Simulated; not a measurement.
**MgTiF4: magnetic order and moments**

This session on MgTiF4 sets out to find which magnetic order is lowest.

Computed with an electronic-structure code (DFT PBE, scalar-relativistic, plane waves, PAW for the base; runs at other levels say so in their headings and inputs, unless a step's input says otherwise).

### Step 1. The starting structure

Symmetry: P4/mmm, No. 123, tetragonal system. The conventional cell has a = 3.603 Å, b = 3.603 Å, c = 5.113 Å, α = 90.00°, β = 90.00°, γ = 90.00°. Mg (site symmetry 4/mmm) has 8 F at 2.19 Å in its first shell of neighbours. Around Ti (site symmetry 4/mmm) lie 8 F at 2.22 Å. F (site symmetry 2mm) has 2 Mg at 2.19 Å and 2 Ti at 2.22 Å in its first shell of neighbours.

As a file:

```cif
data_structure
_symmetry_space_group_name_H-M 'P4/mmm'
_symmetry_Int_Tables_number 123
_cell_length_a 3.6030
_cell_length_b 3.6030
_cell_length_c 5.1134
_cell_angle_alpha 90.000
_cell_angle_beta 90.000
_cell_angle_gamma 90.000
_cell_volume 66.38
loop_
_atom_site_label
_atom_site_type_symbol
_atom_site_symmetry_multiplicity
_atom_site_Wyckoff_symbol
_atom_site_fract_x
_atom_site_fract_y
_atom_site_fract_z
_atom_site_occupancy
Mg1 Mg 1 b 0.00000 0.00000 0.50000 1
Ti1 Ti 1 c 0.50000 0.50000 0.00000 1
F1 F 4 i 0.50000 0.00000 0.25521 1
```

Source of the structure: the Materials Project (structure only). It is taken as it stands there.

### Step 2. The base input

Contents of input.yaml:

```yaml
crystal:
  lattice:
    - [3.603038, 0.0, 0.0]
    - [0.0, 3.603038, 0.0]
    - [0.0, 0.0, 5.113374]
  atoms:
    - { symbol: Mg, position: [0.0, 0.0, 0.5] }
    - { symbol: Ti, position: [0.5, 0.5, 0.0], spin: 1.58 }
    - { symbol: F, position: [0.5, 0.0, 0.255209] }
    - { symbol: F, position: [0.5, 0.0, 0.744791] }
    - { symbol: F, position: [0.0, 0.5, 0.744791] }
    - { symbol: F, position: [0.0, 0.5, 0.255209] }
basis:
  ecutwfc: 420
kpoints:
  mp_grid: { grid: [10, 10, 8] }
hamiltonian:
  xc: pbe
scf:
  occupations: { method: gaussian, width: 0.01 }
output:
  forces: true
  stress: true
  eigenvalues: true
  populations: true
  write_density: true
  write_potential: true
  elf: true
  volumetric_format: npy
magnetization:
  spin_polarized: true
```

Its results, from an earlier run: -1277.3358 eV/atom at zero smearing, pressure 0.02 GPa, largest force 0.149 eV/Å, gap on the mesh 0.19 eV, site moments Ti +1.44 μB, in 10 SCF cycles and 77 s.

### Step 3. Magnetic start with r2SCAN: no spin polarisation

Contents of input.yaml:

```yaml
crystal:
  lattice:
    - [3.603038, 0.0, 0.0]
    - [0.0, 3.603038, 0.0]
    - [0.0, 0.0, 5.113374]
  atoms:
    - { symbol: Mg, position: [0.0, 0.0, 0.5] }
    - { symbol: Ti, position: [0.5, 0.5, 0.0] }
    - { symbol: F, position: [0.5, 0.0, 0.255209] }
    - { symbol: F, position: [0.5, 0.0, 0.744791] }
    - { symbol: F, position: [0.0, 0.5, 0.744791] }
    - { symbol: F, position: [0.0, 0.5, 0.255209] }
basis:
  ecutwfc: 500
kpoints:
  mp_grid: { grid: [10, 10, 8] }
hamiltonian:
  xc: r2scan
scf:
  occupations: { method: gaussian, width: 0.01 }
  lower_state_search: "off"
output:
  forces: true
  stress: true
  eigenvalues: true
```

Command:

```sh
$ dft run input.yaml --threads 1 --pin off --max-ram 2560MiB --backend cpu --events-out ev --progress --plain --runs-dir out
```

The program printed (excerpt; [...] marks lines left out):

```text
Warning: RAYON_NUM_THREADS=1 ignored (pool sized by the plan → 1); use --threads N
[...]
Pseudopotentials: kind: paw
Pseudopotential: Mg, paw, valence charge 10, recommended cutoff 500 eV (meta_gga), Mg.paw
Pseudopotential: Ti, paw, valence charge 12, recommended cutoff 500 eV (meta_gga), Ti.paw
Pseudopotential: F, paw, valence charge 7, recommended cutoff 500 eV (meta_gga), F.paw
Functional definition: r2SCAN
[...]
Crystal: 6 atoms, lattice volume = 66.381 Å³
Basis set: ecut = 500 eV, 1715 PW (Γ), exchange–correlation on 108×108×160 points (64 copies of the dense FFT grid, shifted against one another)
Bands: 31, of which v1, the nominal top of the filled ones, is band 25 counted from 1 (24 counted from 0)
Symmetry: 16 space group operations
Space group: P4/mmm (ITA 123), of the structure as read, at distance tolerance 4.0e-5 Å
k-points: 105 of 800
[...]
SCF iter   1: F=-7677.289270 eV  HF=-7677.182570 eV  |F-HF|=1.07e-1  |Δ(HF+E_count)|=         —  Δρ=1.48e-2  dr2=1.03e-1  dr2_τ=1.80e-1  ethr=1.77e-3  ⟨swp⟩=6.0  Hψ=12966  notcnv=0
[...]
SCF iter   9: F=-7677.340742 eV  HF=-7677.340742 eV  |F-HF|=1.84e-10  |Δ(HF+E_count)|=   2.66e-8  Δρ=3.69e-6  dr2=3.96e-9  dr2_τ=6.25e-10  ethr=1.75e-10  ⟨swp⟩=2.0  Hψ=11935  notcnv=0
[...]
SCF converged after 9 iterations
Free energy (F): -7677.340742 eV
[...]
E sigma→0 (E₀):  -7677.340497 eV
Entropy (-TS):   -0.000489 eV (-0.082 meV/atom)
Fermi energy:    10.862855 eV
[...]
--- Forces (eV/Å), atoms counted from 1 ---
  atom   1  Mg     0.00000000     0.00000000     0.00000000
  atom   2  Ti    -0.00000000    -0.00000000    -0.00000000
  atom   3  F     -0.00000000     0.00000000     0.38291908
  atom   4  F      0.00000000     0.00000000    -0.38291908
  atom   5  F      0.00000000     0.00000000    -0.38291908
  atom   6  F     -0.00000000     0.00000000     0.38291908
[...]
--- Stress (GPa, compression-positive) ---
       -8.136080       0.000000       0.000000
        0.000000      -8.136080       0.000000
        0.000000       0.000000      -2.004574
  P = ⅓ Tr σ = -6.0922 GPa (-60.922 kbar)
--- Band table (eV; the first three rows and the last of 105) ---
[...]
```

Wall time 68 s (1 thread of Arm Neoverse N1, shared host); peak memory 0.6 GiB.

This run gives -1279.5567 eV/atom at zero smearing, pressure -6.09 GPa, largest force 0.383 eV/Å and no gap on the mesh.

### Step 4. Magnetic start with r2SCAN: ferromagnetic

input.yaml: that of step 3 with these lines changed.

```diff
@@ -7,3 +7,3 @@
     - { symbol: Mg, position: [0.0, 0.0, 0.5] }
-    - { symbol: Ti, position: [0.5, 0.5, 0.0] }
+    - { symbol: Ti, position: [0.5, 0.5, 0.0], spin: 1.0 }
     - { symbol: F, position: [0.5, 0.0, 0.255209] }
@@ -25 +25,4 @@
   eigenvalues: true
+  populations: true
+magnetization:
+  spin_polarized: true
```

Command:

```sh
$ dft run input.yaml --threads 1 --pin off --max-ram 2560MiB --backend cpu --events-out ev --progress --plain --runs-dir out
```

The program printed:

```text
Warning: RAYON_NUM_THREADS=1 ignored (pool sized by the plan → 1); use --threads N
Engine: dft, aarch64-unknown-linux-gnu
Pseudopotentials: kind: paw
Pseudopotential: Mg, paw, valence charge 10, recommended cutoff 500 eV (meta_gga), Mg.paw
Pseudopotential: Ti, paw, valence charge 12, recommended cutoff 500 eV (meta_gga), Ti.paw
Pseudopotential: F, paw, valence charge 7, recommended cutoff 500 eV (meta_gga), F.paw
Functional definition: r2SCAN
  parameter k0 = 0.174
  parameter k1 = 0.065
  parameter a1 = 4.9479
  exchange = r2scan_x(k0 = k0, k1 = k1, a1 = a1)
  correlation = r2scan_c
Crystal: 6 atoms, lattice volume = 66.381 Å³
Basis set: ecut = 500 eV, 1715 PW (Γ), exchange–correlation on 108×108×160 points (64 copies of the dense FFT grid, shifted against one another)
Bands: 32, of which v1, the nominal top of the filled ones, is band 25 counted from 1 (24 counted from 0)
Symmetry: 16 space group operations
Space group: P4/mmm (ITA 123), of the structure as read, at distance tolerance 4.0e-5 Å
Magnetic group: BNS 123.339 (UNI 999), of the structure as read, at distance tolerance 4.0e-5 Å
k-points: 105 of 800
Non-local potential: Mg, projectors of the file, l = 0: 3, l = 1: 2, l = 2: 1
Non-local potential: Ti, projectors of the file, l = 0: 3, l = 1: 2, l = 2: 3, l = 3: 1
Non-local potential: F, projectors of the file, l = 0: 2, l = 1: 2, l = 2: 1
PAW form: soft (Blöchl's): semilocal exchange-correlation on the pseudo side does not see the compensation charge
PAW frozen core: Mg, regenerated for the run's functional (the file was generated under x = pbe(κ = 0.804, μ = 0.2195149727645171), c = pbe(β = 0.06672455060314922))
PAW frozen core: Ti, regenerated for the run's functional (the file was generated under x = pbe(κ = 0.804, μ = 0.2195149727645171), c = pbe(β = 0.06672455060314922))
PAW frozen core: F, regenerated for the run's functional (the file was generated under x = pbe(κ = 0.804, μ = 0.2195149727645171), c = pbe(β = 0.06672455060314922))
PAW one-centre angular grid: Mg, 302 points (default); XC on 224 Gauss nodes
PAW one-centre angular grid: Ti, 590 points (default); XC on 160 Gauss nodes
PAW one-centre angular grid: F, 302 points (default); XC on 160 Gauss nodes
Initial density: superposition of atomic densities (chi_scale 0.1, normalization cell, long waves kept (reshape's long-wave potential 0.04 eV rms))
Starting moments: Σ|m| = 1 μB on 1 of 6 sites
Initial wavefunctions: pseudopotential atomic-orbital guess
Functional: x = r2scan, c = r2scan; τ floored in thin density (d = 2e-4 eV/Å³)
SCF iter   1: F=-7654.195420 eV  HF=-7683.219830 eV  |F-HF|=2.90e1  |Δ(HF+E_count)|=         —  Δρ=1.38e-1 (↑1.38e-1 ↓7.84e-2)  dr2=3.31e1  dr2_τ=2.10e-1  dr2_m=1.11e0  M=2.000 μB ∫|m|=2.211 μB  β_m=1.00  ethr=3.10e-3  ⟨swp⟩=5.3  Hψ=25569  notcnv=0
preconditioner: auto → Resta (q_TF=auto, 2.602 Å⁻¹)  ε∞=5.4  [insulator: Δε(μ)=0.468 eV  Ē_g=12.692 eV  σ=0.010 eV  W_gap=1.00  n_scr=20 (ndim 8)  ℏωp=26.6 eV  f_vac=0.005  D(μ)=0.00/eV (n_scr^D=0)  ε∞_Penn≈5.4]
spin=Collinear: Resta preconditioning applied to the charge; magnetization (m = ρ↑ − ρ↓) channel mixes plain (no charge-response kernel on spin).
SCF iter   2: F=-7677.539812 eV  HF=-7678.468007 eV  |F-HF|=9.28e-1  |Δ(HF+E_count)|=    4.75e0  Δρ=4.09e-2 (↑4.09e-2 ↓3.15e-2)  dr2=3.18e0  dr2_τ=9.13e-2  dr2_m=6.55e-2  M=2.000 μB ∫|m|=2.052 μB  β_m=1.00  ethr=3.10e-3  ⟨swp⟩=3.1  Hψ=16349  notcnv=0  defer=427  κ⁻¹=1.0e0(r=1)
SCF iter   3: F=-7678.483089 eV  HF=-7678.551380 eV  |F-HF|=6.83e-2  |Δ(HF+E_count)|=   8.34e-2  Δρ=2.48e-2 (↑2.48e-2 ↓1.98e-2)  dr2=1.16e0  dr2_τ=8.72e-3  dr2_m=1.39e-2  M=2.000 μB ∫|m|=2.031 μB  β_m=1.00  ethr=3.10e-3  ⟨swp⟩=3.2  Hψ=11453  notcnv=0  defer=424  κ⁻¹=7.5e-3(r=2)
SCF iter   4: F=-7678.777011 eV  HF=-7678.720339 eV  |F-HF|=5.67e-2  |Δ(HF+E_count)|=   1.69e-1  Δρ=1.15e-2 (↑1.15e-2 ↓5.65e-3)  dr2=1.10e-1  dr2_τ=4.36e-3  dr2_m=1.00e-2  M=2.000 μB ∫|m|=2.020 μB  β_m=0.30  ethr=2.33e-3  ⟨swp⟩=3.2  Hψ=15429  notcnv=0  defer=410  κ⁻¹=1.4e-4(r=3)
SCF iter   5: F=-7678.811561 eV  HF=-7678.773075 eV  |F-HF|=3.85e-2  |Δ(HF+E_count)|=   5.27e-2  Δρ=3.29e-3 (↑3.16e-3 ↓3.29e-3)  dr2=1.58e-2  dr2_τ=8.60e-4  dr2_m=1.51e-3  M=2.000 μB ∫|m|=2.022 μB  β_m=1.00  ethr=2.19e-4  ⟨swp⟩=3.1  Hψ=15736  notcnv=0  defer=392  κ⁻¹=2.7e-5(r=4)
SCF iter   6: F=-7678.815356 eV  HF=-7678.800961 eV  |F-HF|=1.44e-2  |Δ(HF+E_count)|=   2.79e-2  Δρ=1.32e-3 (↑1.32e-3 ↓1.29e-3)  dr2=2.54e-3  dr2_τ=7.83e-5  dr2_m=5.18e-5  M=2.000 μB ∫|m|=2.022 μB  β_m=0.30  ethr=3.16e-5  ⟨swp⟩=2.5  Hψ=13148  notcnv=0  defer=390  κ⁻¹=8.6e-6(r=5)
SCF iter   7: F=-7678.815786 eV  HF=-7678.808649 eV  |F-HF|=7.14e-3  |Δ(HF+E_count)|=   7.69e-3  Δρ=7.43e-4 (↑7.43e-4 ↓7.05e-4)  dr2=7.33e-4  dr2_τ=2.94e-5  dr2_m=5.12e-5  M=2.000 μB ∫|m|=2.022 μB  β_m=1.20  ethr=5.07e-6  ⟨swp⟩=3.0  Hψ=14024  notcnv=0  defer=390
Mixer restart at iter 7: flushing history
spin-set hold released at iteration 7 (site moments contracting): the magnetisation degrees of freedom join the quasi-Newton model from the next iteration; the mixer history was flushed
SCF iter   8: F=-7678.816094 eV  HF=-7678.812718 eV  |F-HF|=3.38e-3  |Δ(HF+E_count)|=   4.07e-3  Δρ=4.37e-4 (↑4.27e-4 ↓4.37e-4)  dr2=3.36e-4  dr2_τ=7.30e-6  dr2_m=1.36e-6  M=2.000 μB ∫|m|=2.022 μB  β_m=1.20  ethr=1.47e-6  ⟨swp⟩=2.0  Hψ=13350  notcnv=0  defer=388  κ⁻¹=1.0e0(r=1)
SCF iter   9: F=-7678.816254 eV  HF=-7678.815235 eV  |F-HF|=1.02e-3  |Δ(HF+E_count)|=   2.52e-3  Δρ=2.66e-4 (↑2.66e-4 ↓2.61e-4)  dr2=1.43e-4  dr2_τ=2.66e-6  dr2_m=6.34e-7  M=2.000 μB ∫|m|=2.022 μB  β_m=1.20  ethr=6.71e-7  ⟨swp⟩=2.0  Hψ=13291  notcnv=0  defer=388  κ⁻¹=1.6e-1(r=2)
SCF iter  10: F=-7678.816284 eV  HF=-7678.816078 eV  |F-HF|=2.07e-4  |Δ(HF+E_count)|=   8.42e-4  Δρ=1.66e-4 (↑1.62e-4 ↓1.66e-4)  dr2=6.97e-5  dr2_τ=1.06e-6  dr2_m=6.89e-8  M=2.000 μB ∫|m|=2.022 μB  β_m=1.20  ethr=2.86e-7  ⟨swp⟩=2.0  Hψ=13264  notcnv=0  defer=388  κ⁻¹=3.3e-2(r=3)
SCF iter  11: F=-7678.816295 eV  HF=-7678.816255 eV  |F-HF|=4.05e-5  |Δ(HF+E_count)|=   1.77e-4  Δρ=6.62e-5 (↑5.99e-5 ↓6.62e-5)  dr2=1.00e-5  dr2_τ=1.27e-7  dr2_m=1.46e-7  M=2.000 μB ∫|m|=2.021 μB  β_m=1.20  ethr=1.39e-7  ⟨swp⟩=2.0  Hψ=12589  notcnv=0  defer=388  κ⁻¹=6.6e-3(r=4)
SCF iter  12: F=-7678.816296 eV  HF=-7678.816256 eV  |F-HF|=3.99e-5  |Δ(HF+E_count)|=   1.66e-6  Δρ=4.98e-5 (↑4.88e-5 ↓4.98e-5)  dr2=4.17e-6  dr2_τ=7.57e-8  dr2_m=2.63e-8  M=2.000 μB ∫|m|=2.021 μB  β_m=1.20  ethr=2.01e-8  ⟨swp⟩=1.9  Hψ=6780  notcnv=0  defer=388  κ⁻¹=3.4e-3(r=5)
SCF iter  13: F=-7678.816298 eV  HF=-7678.816297 eV  |F-HF|=1.57e-6  |Δ(HF+E_count)|=   4.02e-5  Δρ=1.96e-5 (↑1.76e-5 ↓1.96e-5)  dr2=6.02e-7  dr2_τ=1.76e-8  dr2_m=5.37e-9  M=2.000 μB ∫|m|=2.021 μB  β_m=1.20  ethr=8.33e-9  ⟨swp⟩=2.0  Hψ=12082  notcnv=0  defer=388  κ⁻¹=4.4e-4(r=6)
SCF iter  14: F=-7678.816298 eV  HF=-7678.816298 eV  |F-HF|=1.51e-7  |Δ(HF+E_count)|=   1.52e-6  Δρ=1.23e-5 (↑1.23e-5 ↓1.06e-5)  dr2=2.21e-7  dr2_τ=8.29e-9  dr2_m=3.05e-9  M=2.000 μB ∫|m|=2.021 μB  β_m=1.20  ethr=1.20e-9  ⟨swp⟩=2.0  Hψ=10327  notcnv=0  defer=387  κ⁻¹=2.9e-4(r=7)
SCF iter  15: F=-7678.816298 eV  HF=-7678.816298 eV  |F-HF|=2.23e-8  |Δ(HF+E_count)|=   2.19e-7  Δρ=3.45e-6 (↑3.45e-6 ↓3.30e-6)  dr2=1.31e-8  dr2_τ=6.79e-10  dr2_m=7.60e-10  M=2.000 μB ∫|m|=2.021 μB  ethr=2.00e-10  ⟨swp⟩=10.0  Hψ=30047  notcnv=0
SCF 1 converged in 15 iterations: F = -7678.816298 eV  dr2 = 1.31e-8
this state was not tested for a lower state beside it, because the mixer in use, unlike msr1, does not test its closes by its own steps (another_mixer; see scf.mixing.algorithm and scf.lower_state_search)
SCF converged after 15 iterations
Magnetization: 2.0000 μB (26.0000 up, 24.0000 down)
Absolute magnetization: 2.0193 μB (∫|ρ↑−ρ↓|, with the PAW one-centre terms)
Spin contamination: 0.0023 ħ² per cell (⟨S²⟩ above its minimum at these occupations)
Per-site moments (μB) at R_I (Å): [(0.0023892024746246477, 0.9048940830250328), (1.4662776684832945, 0.9176100345227739), (0.011018876271741569, 0.9048940830250328), (0.01101887627174165, 0.9048940830250328), (0.011018876271741666, 0.9048940830250328), (0.011018876271741675, 0.9048940830250328)]
Free energy (F): -7678.816298 eV
Harris-Foulkes:  -7678.816298 eV  (|F-HF|=2.23e-8)
Internal energy: -7678.816298 eV  (E = F + TS)
E sigma→0 (E₀):  -7678.816298 eV
Fermi energy:    10.424206 eV
--- Per-component energies (eV) ---
  E_band       = -675.195770
  E_kinetic    = 1185.903460
  E_local      = -4467.489688  (includes V_loc(G=0)·N_el)
  E_nonlocal   = 400.839542
  E_hartree    = 1653.484620
  E_xc         = -439.072852
  E_vxc        = -639.038329  (∫ρ·V_xc dr)
  E_paw        = -2170.021747  (= ΣΔE_a)
  E_vpaw       = -507.996540  (= ΣTr[D̂ρ^β])
  E_aug_tail   = 0.003937  (compensation charges beyond the density's cutoff)
  E_vtau       = 45.615625  (kinetic-family band-sum trace: ∫τ·v_τ [+ j·A + Jᵃ·Aᵃ] dr)
  E_ewald      = -3842.058339
  E_core_change = -0.405231  (= ΣΔE_core)
  E_smearing   = -0.000000  (= −TS)
  E_closure    = 0.000000  (closes the sum)
  Σ components = -7678.816298   (vs F -7678.816298, Δ=0.00e0)
--- Forces (eV/Å), atoms counted from 1 ---
  atom   1  Mg     0.00000000     0.00000000     0.00000000
  atom   2  Ti    -0.00000000    -0.00000000    -0.00000000
  atom   3  F     -0.00000000     0.00000000     0.17557630
  atom   4  F      0.00000000     0.00000000    -0.17557630
  atom   5  F      0.00000000     0.00000000    -0.17557630
  atom   6  F     -0.00000000     0.00000000     0.17557630
  max |Σ_I F_I| component: 4.34e-19 eV/Å
--- Stress (GPa, compression-positive) ---
       -4.204751       0.000000       0.000000
        0.000000      -4.204751       0.000000
        0.000000       0.000000      -4.350870
  P = ⅓ Tr σ = -4.2535 GPa (-42.535 kbar)
--- Band table (eV; the first three rows and the last of 210) ---
  k-point 0 ↑: bands = ["-70.7715", "-49.8078", "-35.8790", "-35.8700", "-35.8700", "-25.2679", "-25.1725", "-25.1725", "-18.3432", "-17.6191", "-17.3547", "-16.8957", "-0.3350", "0.8370", "0.8370", "0.9934", "0.9934", "1.0095", "3.1087", "3.1316", "3.1316", "3.2336", "3.2336", "3.6302", "9.3244", "9.7337", "10.9027", "12.4736", "13.0116", "13.0116", "17.0332", "17.0855"]
  k-point 1 ↑: bands = ["-70.7715", "-49.8078", "-35.8790", "-35.8700", "-35.8700", "-25.2685", "-25.1725", "-25.1725", "-18.3170", "-17.6481", "-17.3382", "-16.9140", "-0.2294", "0.7940", "0.7940", "1.0378", "1.0378", "1.0962", "2.9332", "3.1213", "3.1213", "3.2440", "3.2440", "3.5123", "9.3565", "9.7345", "11.0669", "12.5056", "12.9985", "12.9985", "16.0862", "17.3878"]
  k-point 2 ↑: bands = ["-70.7715", "-49.8078", "-35.8790", "-35.8700", "-35.8700", "-25.2697", "-25.1725", "-25.1725", "-18.2420", "-17.7299", "-17.2914", "-16.9657", "0.0774", "0.7277", "0.7277", "1.1078", "1.1078", "1.3468", "2.4678", "3.0998", "3.0998", "3.1878", "3.2656", "3.2656", "9.4273", "9.7361", "11.5265", "12.5809", "12.9671", "12.9671", "15.0098", "17.4284"]
  k-point 104 ↓: bands = ["-70.7699", "-47.9353", "-35.8748", "-35.8748", "-35.8738", "-23.3776", "-23.3776", "-23.2323", "-17.6079", "-17.6079", "-17.3017", "-17.3017", "0.0129", "0.1215", "0.5003", "0.5468", "1.7019", "1.7019", "2.2737", "2.2737", "3.2562", "3.4914", "3.4941", "3.6000", "12.5643", "12.9906", "12.9906", "13.6071", "13.6288", "16.4449", "17.0507", "18.7318"]
--- Löwdin populations: 6 sites ---
  site symbol       q [e]    m [muB]
     0     Mg      8.3361     0.0048
     1     Ti     10.8643     1.9665
     2      F      7.6603     0.0052
     3      F      7.6603     0.0052
     4      F      7.6603     0.0052
     5      F      7.6603     0.0052
  spilling = 0.003166 (of n_electrons = 50.000000)
```

It took 3.3 min on 1 thread of Arm Neoverse N1, shared host; peak memory 0.74 GiB.

Read-out: -1279.8027 eV/atom at zero smearing, pressure -4.25 GPa, largest force 0.176 eV/Å and a gap of 0.96 eV on the mesh. Site moments in spheres: Ti +1.47 μB; cell moment 2.00 μB. The log warns that the state wasn't tested for a lower one.

### Step 5. The magnetic starts in order of energy with r2SCAN

All runs keep the base geometry. Energies are extrapolated to zero smearing. The moments by site are integrated in spheres around the atoms, sized by the neighbour distance.

```tsv
start	ends	energy above the lowest (meV/atom)	site moments (μB)	gap on the mesh (eV)	pressure (GPa)	CPU time
ferromagnetic	ferromagnetic	0.00	Ti +1.47	0.96	-4.3	3.3 min
no spin	non-magnetic (imposed)	246	none	metal	-6.1	68 s
```

### Step 6. Summary of results

```
                quantity                                            value
lowest state with r2SCAN  ferromagnetic; moments Ti +1.47 μB; gap 0.96 eV
```

What this shows: The lowest state with r2SCAN is ferromagnetic, with site moments Ti +1.47 μB; the best non-magnetic state lies 246 meV/atom higher. Only these starts were tried, so a lower state is not ruled out. Other magnetic orders or occupations could lie lower; they were not searched in full. 
